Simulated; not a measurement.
# ZrS: bonding charge in real space

For ZrS at its listed geometry, this session asks how the density differs from that of free atoms, which states sit where, where a hole goes, how the density follows a moved atom and how compression changes the bonding charge.

The COD entry's cell or inner coordinates are ideal or old and differ from later refinements, so a difference from it is no clean test against experiment.

Method: DFT PBE, scalar-relativistic, plane waves, PAW.

1 further run of the same task is left out (for a known fault of the program).

## 1. The starting structure

The structure is cubic, space group Fm-3m (No. 225). Conventional cell: a = 5.250 Å, b = 5.250 Å, c = 5.250 Å, α = 90.00°, β = 90.00°, γ = 90.00°. Zr (site symmetry m-3m) is surrounded by 6 S at 2.62 Å. S (site symmetry m-3m) is surrounded by 6 Zr at 2.62 Å.

As a file:

```xyz
2
Lattice="0.0000 2.6250 2.6250 2.6250 0.0000 2.6250 2.6250 2.6250 0.0000" Properties=species:S:1:pos:R:3 pbc="T T T"
Zr    0.0000    0.0000    0.0000
S     2.6250    2.6250    2.6250
```

The structure comes from the Crystallography Open Database.

## 2. Self-consistent density

input.yaml reads:

```yaml
crystal:
  lattice:
    - [0.0, 2.625, 2.625]
    - [2.625, 0.0, 2.625]
    - [2.625, 2.625, 0.0]
  atoms:
    - { symbol: Zr, position: [0.0, 0.0, 0.0] }
    - { symbol: S, position: [0.5, 0.5, 0.5] }
basis:
  ecutwfc: 500
  fft_grid_basis: typed
kpoints:
  mp_grid: { grid: [10, 10, 10] }
hamiltonian:
  xc: pbe
  pseudopotentials: { kind: paw }
scf:
  occupations: { method: gaussian, width: 0.05 }
output:
  forces: true
  stress: true
  eigenvalues: true
  bader: true
  write_density: true
  volumetric_format: npy
  elf: true
```

Started as:

```bash
dft run input.yaml --threads 2 --pin off --max-ram 4096MiB --backend cpu --events-out ev --progress --plain --runs-dir out
```

What it wrote (excerpt; [...] marks lines left out):

```text
Warning: RAYON_NUM_THREADS=2 ignored (pool sized by the plan → 2); use --threads N
[...]
Pseudopotentials: kind: paw
Pseudopotential: Zr, paw, valence charge 12, recommended cutoff 420 eV (normal), Zr.paw
Pseudopotential: S, paw, valence charge 6, recommended cutoff 420 eV (normal), S.paw
Functional definition: PBE
[...]
Crystal: 2 atoms, lattice volume = 36.176 Å³
Basis set: ecut = 500 eV, 941 PW (Γ), exchange–correlation on 60×60×60 points (8 copies of the dense FFT grid, shifted against one another)
Bands: 13, of which v1, the nominal top of the filled ones, is band 9 counted from 1 (8 counted from 0)
Symmetry: 48 space group operations
Space group: Fm-3m (ITA 225), of the structure as read, at distance tolerance 3.3e-5 Å
k-points: 47 of 1000
[...]
SCF iter   1: F=—  HF=-5088.692002 eV  |F-HF|=—  |Δ(HF+E_count)|=         —  Δρ=1.79e-3  dr2=1.22e-3  ethr=1.77e-3  ⟨swp⟩=5.4  Hψ=7673  notcnv=0  defer=1
[...]
SCF iter   6: F=-5088.690088 eV  HF=-5088.690088 eV  |F-HF|=1.90e-10  |Δ(HF+E_count)|=   3.74e-8  Δρ=3.85e-6  dr2=4.45e-9  ethr=5.56e-10  ⟨swp⟩=7.1  Hψ=3191  notcnv=0
[...]
SCF converged after 6 iterations
Free energy (F): -5088.690088 eV
[...]
E sigma→0 (E₀):  -5088.689147 eV
Entropy (-TS):   -0.001881 eV (-0.941 meV/atom)
Fermi energy:    14.674220 eV
[...]
--- Forces (eV/Å), atoms counted from 1 ---
  atom   1  Zr    -0.00000000    -0.00000000    -0.00000000
  atom   2  S      0.00000000    -0.00000000    -0.00000000
[...]
--- Stress (GPa, compression-positive) ---
       -1.620694       0.000000       0.000000
        0.000000      -1.620694       0.000000
       -0.000000      -0.000000      -1.620694
  P = ⅓ Tr σ = -1.6207 GPa (-16.207 kbar)
--- Band table (eV; the first three rows and the last of 47) ---
  k-point 0: bands = ["-35.4106", "-13.3757", "-13.3757", "-13.3757", "-1.2491", "11.0631", "11.0631", "11.0631", "13.2605", "13.2605", "13.2605", "13.9289", "13.9289", "16.4685", "21.8081", "26.6908", "26.6908"]
[...]
--- Bader charges: 2 sites ---
  site symbol  charge [e]  shift [e]
     0     Zr      1.5942     0.0011
     1      S     -1.5942     0.0011
  estimated error of the sums over rays = 6.0e-4 e
```

Wall time 5.3 s (2 threads of Intel Xeon 6975P-C (Granite Rapids), shared host); peak memory 0.37 GiB.

## 3. The fields of the base run

The maps below are laid out on this run's own conventional cell (a, b, c = 5.250, 5.250, 5.250 Å).

Density in a lattice plane of the grid's cell (edges 5.25 and 5.25 Å, at 0.000 of the third edge), which holds Zr and S.

Ten even steps from '0' (-0.03 e/Å³) to '9' (3.92 e/Å³):
```
999521011222122211012599
886310001222222210001368
432100000112221100000123
111000000011111000000011
000000000000000000000000
111000000011111000000011
221100000123432100000112
222210001368886310001222
122211012599999521011222
012221012698689621012221
122211012599999521011222
222210001368886310001222
221100000123432100000112
111000000011111000000011
000000000000000000000000
111000000011111000000011
432100000112221100000123
886310001222222210001368
999521011222122211012599
689621012221012221012698
```
Columns run along the first of these edges and rows up along the second, over one cell in 24 and 20 even steps from the bottom left corner. Atoms in the plane (fractional): Zr at (0.00, 0.00), Zr at (0.50, 0.50), S at (0.00, 0.50), S at (0.50, 0.00).

ELF in the same plane.

Ten even steps from '0' (0.00) to '9' (0.83):
```
469851279973137997215896
999731269998789996213799
776421258999999985212467
222111235678887653211122
222222222222222222222222
887653211122222111235678
999985212467776421258999
789996213799999731269998
137997215896469851279973
005997226972027962279950
137997215896469851279973
789996213799999731269998
999985212467776421258999
887653211122222111235678
222222222222222222222222
222111235678887653211122
776421258999999985212467
999731269998789996213799
469851279973137997215896
027962279950005997226972
```
Columns run along the first of these edges and rows up along the second, over one cell in 24 and 20 even steps from the bottom left corner. Atoms in the plane (fractional): Zr at (0.00, 0.00), Zr at (0.50, 0.50), S at (0.00, 0.50), S at (0.50, 0.00).

Both are smooth fields of the valence electrons: close to the nuclei they are not physical.

The highest ELF values outside the cores: 0.84 in the shell around S, 0.8 Å from S.

The reference for the deformation density is the superposition of neutral spherical atoms (taken from a run stopped after its first cycle, not shown).

Deformation density: the crystal less neutral atoms. These are valence pseudo-densities (PAW): inside the atomic spheres they are not the true ones.

Deformation density in a lattice plane of the grid's cell (edges 3.71 and 3.71 Å, at 0.000 of the third edge), which holds Zr.

Ten even steps from '0' (-197.88 × 10⁻³ e/Å³) to '9' (12.34 × 10⁻³ e/Å³):
```
335899988889999888899986
777899988889999988889999
999999988888999998888999
999999988888999999888889
899999888888999999988888
888888888888999999999888
888888888889999999999988
888888888889999999999999
999888888999999999999999
999999999999999999999999
999999999999999988888899
899999999999998888888888
888999999999998888888888
888899999999988888888888
888888999999988888899999
998888899999988888999999
999988889999988888999999
799998888999998888999877
368999888899998888999853
026899888889998888899862
```
Columns run along the first of these edges and rows up along the second, over one cell in 24 and 20 even steps from the bottom left corner. Atoms in the plane (fractional): Zr at (0.00, 0.00).

Outside the cores the largest gain is 0.05 e/Å³, 1.1 Å from a S nucleus, and the largest loss 0.02 e/Å³, at the edge of the Zr core regions. In all about 0.15 e an atom is rearranged against the free atoms. Bader charges: Zr +1.59 and S −1.59 e.

> Does the calculation give a gap?

It is metallic at this level of theory.

## 4. Energy-resolved densities and projections

The windows are set from the levels of the base run, in eV from its Fermi level.

Edit input.yaml of step 2 so:

```diff
@@ -18,9 +18,27 @@
   occupations: { method: gaussian, width: 0.05 }
+  n_extra_bands: 6
 output:
   forces: true
-  stress: true
+  stress: false
   eigenvalues: true
-  bader: true
-  write_density: true
+  bader: false
+  write_density: false
   volumetric_format: npy
-  elf: true
+  band_densities:
+    - { e_range: [-0.25, 0.25] }
+    - { e_range: [-1.2, 0.0] }
+    - { e_range: [0.0, 1.2] }
+    - { e_range: [-8.1, -5.38] }
+    - { e_range: [-5.38, -2.69] }
+    - { e_range: [-15.95, -14.36] }
+  dos:
+    e_range: [-30, 8]
+    de: 0.02
+    method: { smearing: { sigma: 0.03, scheme: gaussian } }
+    projected: { site_lists: { S: [S], Zr: [Zr] } }
+checkpoint:
+  read: start.run
+  write: ck
+  compress: false
+  write_wavefunctions: false
+  write_every: 100000
```

Started as:

```bash
dft run input.yaml --threads 2 --pin off --max-ram 4096MiB --backend cpu --events-out ev --progress --plain --runs-dir out
```

What it wrote (excerpt; [...] marks lines left out):

```text
Warning: RAYON_NUM_THREADS=2 ignored (pool sized by the plan → 2); use --threads N
scf.n_extra_bands = 6 over 9 filled bands (N_el = 18.0): the run solves 15 bands
[...]
[... 4 set-up lines as earlier in the session ...]
[...]
Crystal: 2 atoms, lattice volume = 36.176 Å³
Basis set: ecut = 500 eV, 941 PW (Γ), exchange–correlation on 60×60×60 points (8 copies of the dense FFT grid, shifted against one another)
Bands: 15, of which v1, the nominal top of the filled ones, is band 9 counted from 1 (8 counted from 0)
[... 2 set-up lines as earlier in the session ...]
k-points: 47 of 1000
[...]
Fermi energy:    14.674243 eV
[...]
--- Forces (eV/Å), atoms counted from 1 ---
  atom   1  Zr     0.00000000    -0.00000000     0.00000000
  atom   2  S      0.00000000    -0.00000000    -0.00000000
[...]
--- Band table (eV; the first three rows and the last of 47) ---
  k-point 0: bands = ["-35.4105", "-13.3756", "-13.3756", "-13.3756", "-1.2491", "11.0631", "11.0631", "11.0631", "13.2605", "13.2605", "13.2605", "13.9289", "13.9289", "16.4685", "21.8080"]
[...]
--- Band densities, each state counted as filled ---
  window                                       electrons  max residual (eV)  cut levels
  e_range: [-0.25, 0.25]                        0.632000             6.4e-5           0
  e_range: [-1.2, 0]                            1.232000             1.4e-6           0
  e_range: [0, 1.2]                             2.426000             1.5e-4           0
  e_range: [-8.1, -5.38]                        4.474000             1.2e-6           0
  e_range: [-5.38, -2.69]                       1.604000             1.5e-6           0
  e_range: [-15.95, -14.36]                     2.000000             1.9e-6           0
```

Run time: 0.77 s. Hardware: 2 threads of Intel Xeon 6975P-C (Granite Rapids), shared host; peak memory 0.38 GiB.

```tsv
window (eV from the Fermi level)	what it holds	electrons a cell	main Löwdin character
−15.9 to −14.4 eV	a separate group of bands (semicore or deep states)	2.00	S 3s (75 %), Zr 4d (10 %) and Zr 5s (10 %)
−8.1 to −5.4 eV	the lower third of the occupied valence band	4.47	S 3p (70 %) and Zr 4d (25 %)
−5.4 to −2.7 eV	the middle third of the occupied valence band	1.60	S 3p (70 %) and Zr 4d (25 %)
−1.2 to 0.0 eV	the filled states just under the Fermi level	1.23	Zr 4d (85 %) and S 3p (10 %)
−0.25 to +0.25 eV	the states at the Fermi level	0.63	Zr 4d (90 %) and S 3p (10 %)
0.0 to +1.2 eV	the empty states just over the Fermi level	2.43	Zr 4d (90 %)
```

Density of the states at the Fermi level, scaled to one electron a cell, in a lattice plane of the grid's cell (edges 3.71 and 3.71 Å, at 0.000 of the third edge), which holds Zr.

Ten even steps from '0' (8.96 × 10⁻³ per Å³) to '9' (105.77 × 10⁻³ per Å³):
```
778899753210000112479998
888999853210000011347999
999999864211000001134689
999998754211000000112467
678887643211000000011234
345555432211000000000122
222333322110000000000011
111112111110000000000000
000111111000000000000000
000000000000000000000000
000000000000000011111100
100000000000001111121111
211000000000001122333322
322100000000011223455554
643211000000011234678887
976421100000011245789999
998643110000011246899999
899974311000001235899988
789997421100001235799887
878998642110001124689987
```
Columns run along the first of these edges and rows up along the second, over one cell in 24 and 20 even steps from the bottom left corner. Atoms in the plane (fractional): Zr at (0.00, 0.00).

Löwdin projections on the PAW files' atomic orbitals give Zr 4d (90 %) and S 3p (10 %). In space (atomic cells sized by Bader volumes) the density divides as Zr about 60 % and S about 40 %. The two measures cut space differently, so they differ for states that reach between the atoms. 

(Part 1 of 2 ends here.)
